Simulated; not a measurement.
# CH2F2SSi: single points with varied inputs, part 2 of 2

Gaussian basis; the settings change from run to run.

## 7. revPBE/cc-pVDZ

This run has a point charge of 2.00 e beside it, D3(BJ) dispersion.

Contents of in.yaml:

```yaml
crystal:
  periodic: [false, false, false]
  atoms:
    - {symbol: F, position_ang: [-0.419835, -1.554703, 1.199125]}
    - {symbol: C, position_ang: [-0.287619, -0.245855, 0.844571]}
    - {symbol: S, position_ang: [1.482468, 0.342202, 0.732887]}
    - {symbol: Si, position_ang: [0.183675, 0.227489, -0.869395]}
    - {symbol: F, position_ang: [-0.383993, 1.554743, -1.529335]}
    - {symbol: H, position_ang: [-0.879138, 0.382361, 1.505669]}
    - {symbol: H, position_ang: [0.365743, -0.774236, -1.929323]}
basis:
  gaussian: {orbitals: cc-pVDZ, point_charges: [{charge: 2.00, position_ang: [5.359, -0.018, -0.496]}]}
hamiltonian: {xc: {name: revPBE}, dispersion: d3bj}
```

Started as:

```sh
dft run in.yaml --threads 2 --pin off --events-out ev --progress --plain --max-ram 4352MiB
```

What it wrote:

```text
Functional definition: revPBE
  name "revPBE"
  cite "Zhang & Yang, Phys. Rev. Lett. 80, 890 (1998) doi:10.1103/PhysRevLett.80.890"
  cite "Perdew, Burke & Ernzerhof, Phys. Rev. Lett. 77, 3865 (1996) doi:10.1103/PhysRevLett.77.3865"
  parameter kappa = 1.245
  parameter beta = 0.06672455060314922
  exchange = pbe_x(kappa = kappa, mu = beta*pi^2/3)
  correlation = pbe_c(beta = beta)
1057 factors; their error is unknown
mean field evaluation 1: about -25209.2331 eV, gradient 3.6e1 eV
mean field evaluation 2: about -25205.9337 eV, gradient 5.6e1 eV
mean field evaluation 4: about -25212.0700 eV, gradient 2.7e0 eV
mean field evaluation 8: about -25212.0856 eV, gradient 1.1e-1 eV
mean field evaluation 16: about -25212.0422 eV, gradient 3.3e-5 eV
mean field -25212.04216484 eV, -926.5254602218 hartree, gradient 3.5e-5 eV, S^2 0.000000; 0 other end points of the search recorded, 0 dependent functions left out
reference -25212.04219966 eV, -926.5254615015 hartree; 28, 28 occupied and 60, 60 virtual orbitals, 1057 factors
Total energy: -25212.43444248 eV, -926.5398761594 hartree
```

Wall time 1.3 s (2 threads of Arm Neoverse V1, shared host).

## 8. r2SCAN0/def2-SVP

This run has coordinates scaled by 0.96, the search for lower states set to off.

Contents of in.yaml:

```yaml
crystal:
  periodic: [false, false, false]
  atoms:
    - {symbol: F, position_ang: [-0.403042, -1.492515, 1.151160]}
    - {symbol: C, position_ang: [-0.276114, -0.236021, 0.810788]}
    - {symbol: S, position_ang: [1.423170, 0.328514, 0.703571]}
    - {symbol: Si, position_ang: [0.176328, 0.218389, -0.834619]}
    - {symbol: F, position_ang: [-0.368633, 1.492553, -1.468161]}
    - {symbol: H, position_ang: [-0.843973, 0.367066, 1.445442]}
    - {symbol: H, position_ang: [0.351114, -0.743267, -1.852150]}
basis:
  gaussian: {orbitals: def2-SVP}
hamiltonian: {xc: {name: r2SCAN0}}
scf: {lower_state_search: off}
```

The command is unchanged.

What it wrote:

```text
Functional definition: r2SCAN0
  name "r2SCAN0"
  cite "Bursch, Neugebauer, Ehlert & Grimme, J. Chem. Phys. 156, 134105 (2022) doi:10.1063/5.0086040"
  cite "Furness, Kaplan, Ning, Perdew & Sun, J. Phys. Chem. Lett. 11, 8208 (2020) doi:10.1021/acs.jpclett.0c02405"
  cite "Furness, Kaplan, Ning, Perdew & Sun, J. Phys. Chem. Lett. 11, 9248 (2020) doi:10.1021/acs.jpclett.0c03077"
  parent r2scan
  parameter a = 0.25
  parameter k0 = 0.174
  parameter k1 = 0.065
  parameter a1 = 4.9479
  exchange = (1 - a)*r2scan_x(k0 = k0, k1 = k1, a1 = a1) + a*exact_x
  correlation = r2scan_c
these checks for a lower state are left out or cut short: stability, starts, cluster_reference, orbital_swaps, neighbouring_geometries, increment
827 factors; integrals over basis functions are off by at most 1.0e-3 eV
mean field evaluation 1: about -25198.2589 eV, gradient 3.4e1 eV
mean field evaluation 2: about -25197.5266 eV, gradient 4.0e1 eV
mean field evaluation 4: about -25200.3816 eV, gradient 1.1e0 eV
mean field evaluation 8: about -25200.4774 eV, gradient 1.5e-1 eV
mean field evaluation 16: about -25200.4775 eV, gradient 2.0e-5 eV
mean field -25200.47749016 eV, -926.1004662661 hartree, gradient 2.8e-6 eV, S^2 0.000000; 0 other end points of the search recorded, 0 dependent functions left out
reference -25200.47749592 eV, -926.1004664779 hartree; 28, 28 occupied and 60, 60 virtual orbitals, 827 factors
Total energy: -25200.47749592 eV, -926.1004664779 hartree
Checks for a lower state left out: stability, starts, cluster_reference, orbital_swaps, neighbouring_geometries, increment
```

It took 2 s on 2 threads of Arm Neoverse V1, shared host.

## 9. B2GP-PLYP/def2-mTZVPP

Set apart from the defaults: atoms shaken by 0.03 Å, finite nuclei.

Contents of in.yaml:

```yaml
crystal:
  periodic: [false, false, false]
  atoms:
    - {symbol: F, position_ang: [-0.467917, -1.509506, 1.127086]}
    - {symbol: C, position_ang: [-0.282540, -0.235506, 0.822968]}
    - {symbol: S, position_ang: [1.517498, 0.377138, 0.800715]}
    - {symbol: Si, position_ang: [0.188000, 0.214832, -0.859482]}
    - {symbol: F, position_ang: [-0.403469, 1.534736, -1.493781]}
    - {symbol: H, position_ang: [-0.851908, 0.378429, 1.494991]}
    - {symbol: H, position_ang: [0.408857, -0.747713, -1.959842]}
basis:
  gaussian: {orbitals: def2-mTZVPP, nuclear_model: gaussian}
hamiltonian: {xc: {name: B2GP-PLYP}}
output: {forces: true}
```

Launched as before.

What it wrote:

```text
Functional definition: B2GP-PLYP
  name "B2GP-PLYP"
  cite "Karton, Tarnopolsky, Lamère, Schatz & Martin, J. Phys. Chem. A 112, 12868 (2008) doi:10.1021/jp801805p"
  cite "Becke, Phys. Rev. A 38, 3098 (1988) doi:10.1103/PhysRevA.38.3098"
  cite "Lee, Yang & Parr, Phys. Rev. B 37, 785 (1988) doi:10.1103/PhysRevB.37.785"
  parameter a = 0.65
  parameter c = 0.36
  exchange = (1 - a)*b88_x + a*exact_x
  correlation = (1 - c)*lyp_c + c*(mp2_os + mp2_ss)
1180 factors; integrals over basis functions are off by at most 1.1e-3 eV
mean field evaluation 1: about -25193.9354 eV, gradient 3.5e1 eV
mean field evaluation 2: about -25193.9525 eV, gradient 3.5e1 eV
mean field evaluation 4: about -25195.9826 eV, gradient 2.6e0 eV
mean field evaluation 8: about -25196.0034 eV, gradient 8.5e-2 eV
mean field evaluation 16: about -25196.0035 eV, gradient 1.3e-4 eV
mean field -25196.00348725 eV, -925.9360496920 hartree, gradient 2.3e-6 eV, S^2 0.000000; 0 other end points of the search recorded, 0 dependent functions left out
13 core orbitals not correlated: weight in the atoms' cores, before any rotation towards them, 1.000 or more for the frozen orbitals, at most 0.000 for the correlated occupied ones
reference -25196.00358906 eV, -925.9360534334 hartree; 15, 15 occupied and 103, 103 virtual orbitals, 1180 factors
second order -25.26629941 eV of doubles, -0.00000000 eV of singles
the calculation of the forces begins
Total energy: -25205.09945685 eV, -926.2703204093 hartree
Atom 0 at    -0.467917    -1.509506     1.127086 Å, force    -0.066976    -2.123574     0.596502 eV/Å
Atom 1 at    -0.282540    -0.235506     0.822968 Å, force    -0.134077     1.370027     0.207895 eV/Å
Atom 2 at     1.517498     0.377138     0.800715 Å, force    -0.245410    -0.198907    -0.668074 eV/Å
Atom 3 at     0.188000     0.214832    -0.859482 Å, force     0.951895    -0.040915    -0.313578 eV/Å
Atom 4 at    -0.403469     1.534736    -1.493781 Å, force    -0.197797     0.490857    -0.267212 eV/Å
Atom 5 at    -0.851908     0.378429     1.494991 Å, force    -0.259547     0.337618     0.061635 eV/Å
Atom 6 at     0.408857    -0.747713    -1.959842 Å, force    -0.048088     0.164895     0.382831 eV/Å
Dipole moment:    -0.158099    -0.010713    -0.189722 e Å
```

Run time: 11 s. Hardware: 2 threads of Arm Neoverse V1, shared host; peak memory 0.47 GiB.

Largest force 2.207 eV/Å, dipole 1.19 D.

## 10. revPBE/6-31++G**

Options: multiplicity 3, restricted open-shell orbitals, high accuracy.

Contents of in.yaml:

```yaml
crystal:
  periodic: [false, false, false]
  atoms:
    - {symbol: F, position_ang: [-0.419835, -1.554703, 1.199125]}
    - {symbol: C, position_ang: [-0.287619, -0.245855, 0.844571]}
    - {symbol: S, position_ang: [1.482468, 0.342202, 0.732887]}
    - {symbol: Si, position_ang: [0.183675, 0.227489, -0.869395]}
    - {symbol: F, position_ang: [-0.383993, 1.554743, -1.529335]}
    - {symbol: H, position_ang: [-0.879138, 0.382361, 1.505669]}
    - {symbol: H, position_ang: [0.365743, -0.774236, -1.929323]}
basis:
  gaussian: {orbitals: "6-31++G**"}
magnetization: {spin_polarized: false, initial_magnetization: 2}
hamiltonian: {xc: {name: revPBE}}
accuracy: high
```

Launched as before.

What it wrote:

```text
Functional definition: revPBE
  name "revPBE"
  cite "Zhang & Yang, Phys. Rev. Lett. 80, 890 (1998) doi:10.1103/PhysRevLett.80.890"
  cite "Perdew, Burke & Ernzerhof, Phys. Rev. Lett. 77, 3865 (1996) doi:10.1103/PhysRevLett.77.3865"
  parameter kappa = 1.245
  parameter beta = 0.06672455060314922
  exchange = pbe_x(kappa = kappa, mu = beta*pi^2/3)
  correlation = pbe_c(beta = beta)
2322 factors; integrals over basis functions are off by at most 3.6e-9 eV
mean field evaluation 1: about -25197.7160 eV, gradient 5.8e1 eV
mean field evaluation 2: about -25197.7064 eV, gradient 5.8e1 eV
mean field evaluation 4: about -25202.5237 eV, gradient 2.8e1 eV
mean field evaluation 8: about -25205.8575 eV, gradient 4.4e0 eV
mean field evaluation 16: about -25205.9090 eV, gradient 1.8e0 eV
mean field evaluation 32: about -25205.1316 eV, gradient 8.2e0 eV
mean field evaluation 64: about -25205.7779 eV, gradient 8.1e-1 eV
mean field evaluation 96: about -25197.5830 eV, gradient 4.8e1 eV
mean field evaluation 128: about -25203.4465 eV, gradient 4.5e0 eV
mean field -25205.93133325 eV, -926.3008913029 hartree, gradient 2.8e-8 eV, S^2 2.000000; 12 other end points of the search recorded, 0 dependent functions left out
reference -25205.93133944 eV, -926.3008915305 hartree; 29, 27 occupied and 86, 88 virtual orbitals, 2322 factors
Total energy: -25205.93133944 eV, -926.3008915305 hartree
```

It took 34 s on 2 threads of Arm Neoverse V1, shared host; peak memory 0.44 GiB.

## 11. All runs side by side

| level | charge | multiplicity | geometry | functions | energy (eV) | time |
| --- | --- | --- | --- | --- | --- | --- |
| revPBE0/def2-TZVP | 0 | 1 | relaxed | 179 | -25215.002 | 2.5 s |
| wB97X/6-31G | -1 | 2 | relaxed | 57 | -25208.418 | 10 s |
| r2SCAN0/x2c-TZVPPall | 0 | 1 | relaxed | 205 | -25267.100 | 11 s |
| B3LYP5/ANO-RCC-VTZP | 0 | 1 | relaxed | 186 | -25268.198 | 13 s |
| revPBE/ANO-RCC-VTZP | -1 | 2 | relaxed | 186 | -25266.745 | 27 s |
| revPBE/cc-pVDZ | 0 | 1 | relaxed, point charge | 88 | -25212.434 | 1.3 s |
| r2SCAN0/def2-SVP | 0 | 1 | scaled | 88 | -25200.477 | 2 s |
| B2GP-PLYP/def2-mTZVPP | 0 | 1 | shaken | 131 | -25205.099 | 11 s |
| revPBE/6-31++G** | 0 | 3 | relaxed | 115 | -25205.931 | 34 s |

## 12. Results

What follows sums up all 2 parts.

| quantity | value |
| --- | --- |
| runs | 9 |
| quickest | revPBE/cc-pVDZ, 1.3 s |
| slowest | revPBE/6-31++G**, 34 s |
| spread of total energies, same state and geometry | 53.2 eV |
| dipole, same state and geometry | 0.90 to 0.93 D |

In words: revPBE/6-31++G** took 26 times as long as revPBE/cc-pVDZ. The jobs differ in tasks and options as well as level. The totals spread over 53 eV; they can't be compared across methods or bases. Some of these runs are scalar-relativistic and others not, which shifts the totals of all-electron atoms past neon by eV; core potentials, where a basis has them, take the core out of the total altogether. At the PBE0-D4/def2-TZVP geometry and in the same state, runs without warnings or point charges leave forces up to 0.60 eV/Å (B3LYP5/ANO-RCC-VTZP), against 2.2 eV/Å where the atoms were moved.
